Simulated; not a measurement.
A first try at a formation energy from the elements of ZrH3 and its elements, using the program's Python interface.

The script reads `zrh3_zrh3.xyz`:
```text
4
Lattice="3.126038 0.0 0.0 0.0 3.126038 0.0 0.0 0.0 3.126038" Properties=species:S:1:pos:R:3 pbc="T T T"
Zr    0.00000000    0.00000000    0.00000000
H     0.00000000    1.56301900    1.56301900
H     1.56301900    0.00000000    1.56301900
H     1.56301900    1.56301900    0.00000000
```

Contents of `zrh3_zr.vasp`:
```text
Zr
1.0
   3.23200000    0.00000000    0.00000000
  -1.61600000    2.79899410    0.00000000
   0.00000000    0.00000000    5.14700000
Zr
2
Direct
   0.33333333    0.66666667    0.25000000
   0.66666667    0.33333333    0.75000000
```

The script reads `zrh3_h2.vasp`:
```text
H
1.0
   9.00000000    0.00000000    0.00000000
   0.00000000    9.50000000    0.00000000
   0.00000000    0.00000000   10.00000000
H
2
Direct
   0.50000000    0.50000000    0.46250000
   0.50000000    0.50000000    0.53750000
```

The script, `zrh3.py`:
```python
# -*- coding: utf-8 -*-
"""Heat of formation of ZrH3 at zero temperature, after relaxing cells and atoms."""

from collections import Counter
import warnings

import dft as az
from ase.io import read
import numpy as np

GASES = {"H2"}


def run_phase(name, crystal):
    calc = (
        crystal.calculation()
        .functional("pbesol")
        .basis(120)
        .scf(tolerance=1e-09, max_iterations=70)
        .kpoints(spacing=0.16)
        .occupations("cold", width=0.05)
        .stress()
    )
    if name in GASES:
        return calc.kpoints(1, 1, 1).relax(force_tolerance=0.03, max_steps=30).run(threads=1, pin="off")
    calc = calc.relax(force_tolerance=0.03, max_steps=30, cell=True)
    return calc.run(threads=1, pin="off")


def counts(outcome):
    return Counter(site.symbol for site in outcome.lattice.sites)

def formation_energy(outcome, mu):
    n = counts(outcome)
    return (outcome.report["energy_sigma0_ev"] - sum(k * mu[element] for element, k in n.items())) / sum(n.values())


def volume_per_atom(outcome):
    return abs(np.linalg.det(outcome.lattice.cell_ang)) / len(outcome.lattice.sites)


def main():
    warnings.simplefilter("ignore")

    phases = {}
    zrh3 = az.Crystal.from_extxyz("zrh3_zrh3.xyz")
    phases["ZrH3"] = zrh3
    atoms = read("zrh3_zr.vasp", format="vasp")
    zr = az.Crystal.from_ase(atoms)
    phases["Zr"] = zr
    atoms = read("zrh3_h2.vasp", format="vasp")
    h2 = az.Crystal.from_ase(atoms)
    phases["H2"] = h2

    done = {}
    for name, crystal in phases.items():
        done[name] = run_phase(name, crystal)
        print(f"{name}: {done[name].report['energy_sigma0_ev']:.4f} eV, {len(done[name].lattice.sites)} atoms")

    # energy of one atom in its reference phase
    references = {"Zr": "Zr", "H": "H2"}
    mu = {element: done[name].report["energy_sigma0_ev"] / len(done[name].lattice.sites) for element, name in references.items()}

    target = done["ZrH3"]
    heat = formation_energy(target, mu)
    for element, value in mu.items():
        print(f"mu({element}) = {value:.4f} eV from {references[element]}, {volume_per_atom(done[references[element]]):.2f} A^3/atom")
    print(f"formation energy of ZrH3: {heat:.4f} eV/atom = {96.4853 * heat:.1f} kJ/mol of atoms")
    # no correction for the overbinding of the gas molecule is applied


if __name__ == "__main__":
    main()
```

```console
$ python zrh3.py
ZrH3: -4157.3144 eV, 4 atoms
Traceback (most recent call last):
  File "zrh3.py", line 73, in <module>
    main()
    ~~~~^^
  File "zrh3.py", line 57, in main
    done[name] = run_phase(name, crystal)
                 ~~~~~~~~~^^^^^^^^^^^^^^^
  File "zrh3.py", line 27, in run_phase
    return calc.run(threads=1, pin="off")
           ~~~~~~~~^^^^^^^^^^^^^^^^^^^^^^
  ...
dft.CellRelaxationUnmetError: variable-cell relaxation did not converge after 30 `relax_step` rows, as none of its last 7 fresh-basis SCF(s) at a relaxed cell met both thresholds with a finite energy. The last misses `relax.cell.stress_tol`: largest allowed force component 4.63e-18 eV/Å (`relax.f_tol` 3.00e-2 eV/Å), stress off the target on the free part of the cell 8.44e0 GPa (`relax.cell.stress_tol` 5.00e-2 GPa), F+E_penalty+E_count -8221.25497837 eV. The closest is row 26, whose structure comes with this error. Larger ratio of force or stress to its threshold at each such SCF whose figures are numbers: 352.280, 362.486, 404.597, 353.455, 307.630, 164.987, 168.815. The dense FFT grid had 12×12×20 points at the cell where the steps before the first such SCF started and, at each such SCF in turn, 12×12×20, 12×12×18, 12×12×18, 12×12×18, 12×12×18, 12×12×18, 12×12×18, so 1 of them had another grid than the one listed just before. After the last such SCF `relax.max_steps` ran out. If the threshold ratios fall while the rows' cell is stable, continue in a new run from this error's structure with a larger `relax.max_steps`. Ratios that fall only as the cell collapses won't converge, [...]
The last result that the run could keep is in <dir> where next_state_free_energy_ev on a file's second line is a number, the run has left its state, where lower_state_in_no_save there is true it has gone on to a lower one that no save has, where lower_state_not_kept there is true it has shown a lower one that it does not keep, where withdrawn there is true it has taken that telling back, where relaxation_convergence_pending there is true the relaxation had not been seen to end on it, where checkpoint_pending there is true a resume need not go on from it, and where ended_on there is non_converged, with further_exchange_loops ahead (goes_on_to, as later_telling there has it, where it stands), the run gives no result, that one neither; one whose goes_on_to is unconverged_end is of a structure not shown to be relaxed.
$ echo $?
1
```
(Library frames cut from the traceback.)

What is wrong, and how is it mended?

The fault: the plane-wave cutoff is far below what the potentials need. Mended:

```diff
--- before
+++ after
@@ -17,3 +17,3 @@
         .functional("pbesol")
-        .basis(120)
+        .basis(450)
         .scf(tolerance=1e-09, max_iterations=70)
```

With that change:

`python zrh3.py` gives:
```text
ZrH3: -4177.0095 eV, 4 atoms
Zr: -8257.2716 eV, 2 atoms
H2: -31.2207 eV, 2 atoms
mu(Zr) = -4128.6358 eV from Zr, 22.46 A^3/atom
mu(H) = -15.6103 eV from H2, 427.50 A^3/atom
formation energy of ZrH3: -0.3857 eV/atom = -37.2 kJ/mol of atoms
```

Notes:
- Total energies depend on the potentials; only differences at equal settings carry meaning.
- For the metals among these phases the mesh is modest: differences between phases can be off by up to 40 meV an atom.
- The program warned that this SCF threshold is loose for forces or stresses.
- The cells come from databases of deposited and of computed structures, and not all need be stable phases.
- The compound is the structure given, not necessarily its lowest; energies are at zero temperature, with no correction for gases. A semilocal functional's error on such energies is often 0.05 to 0.1 eV an atom, and 0.1 to 0.3 eV against gases such as O2 or F2.
- The script silences warnings, which a real study should read.
- Run time: 21 s on 1 thread of Intel(R) Xeon(R) 6975P-C (Granite Rapids), on a shared host, peak memory 0.7 GiB.
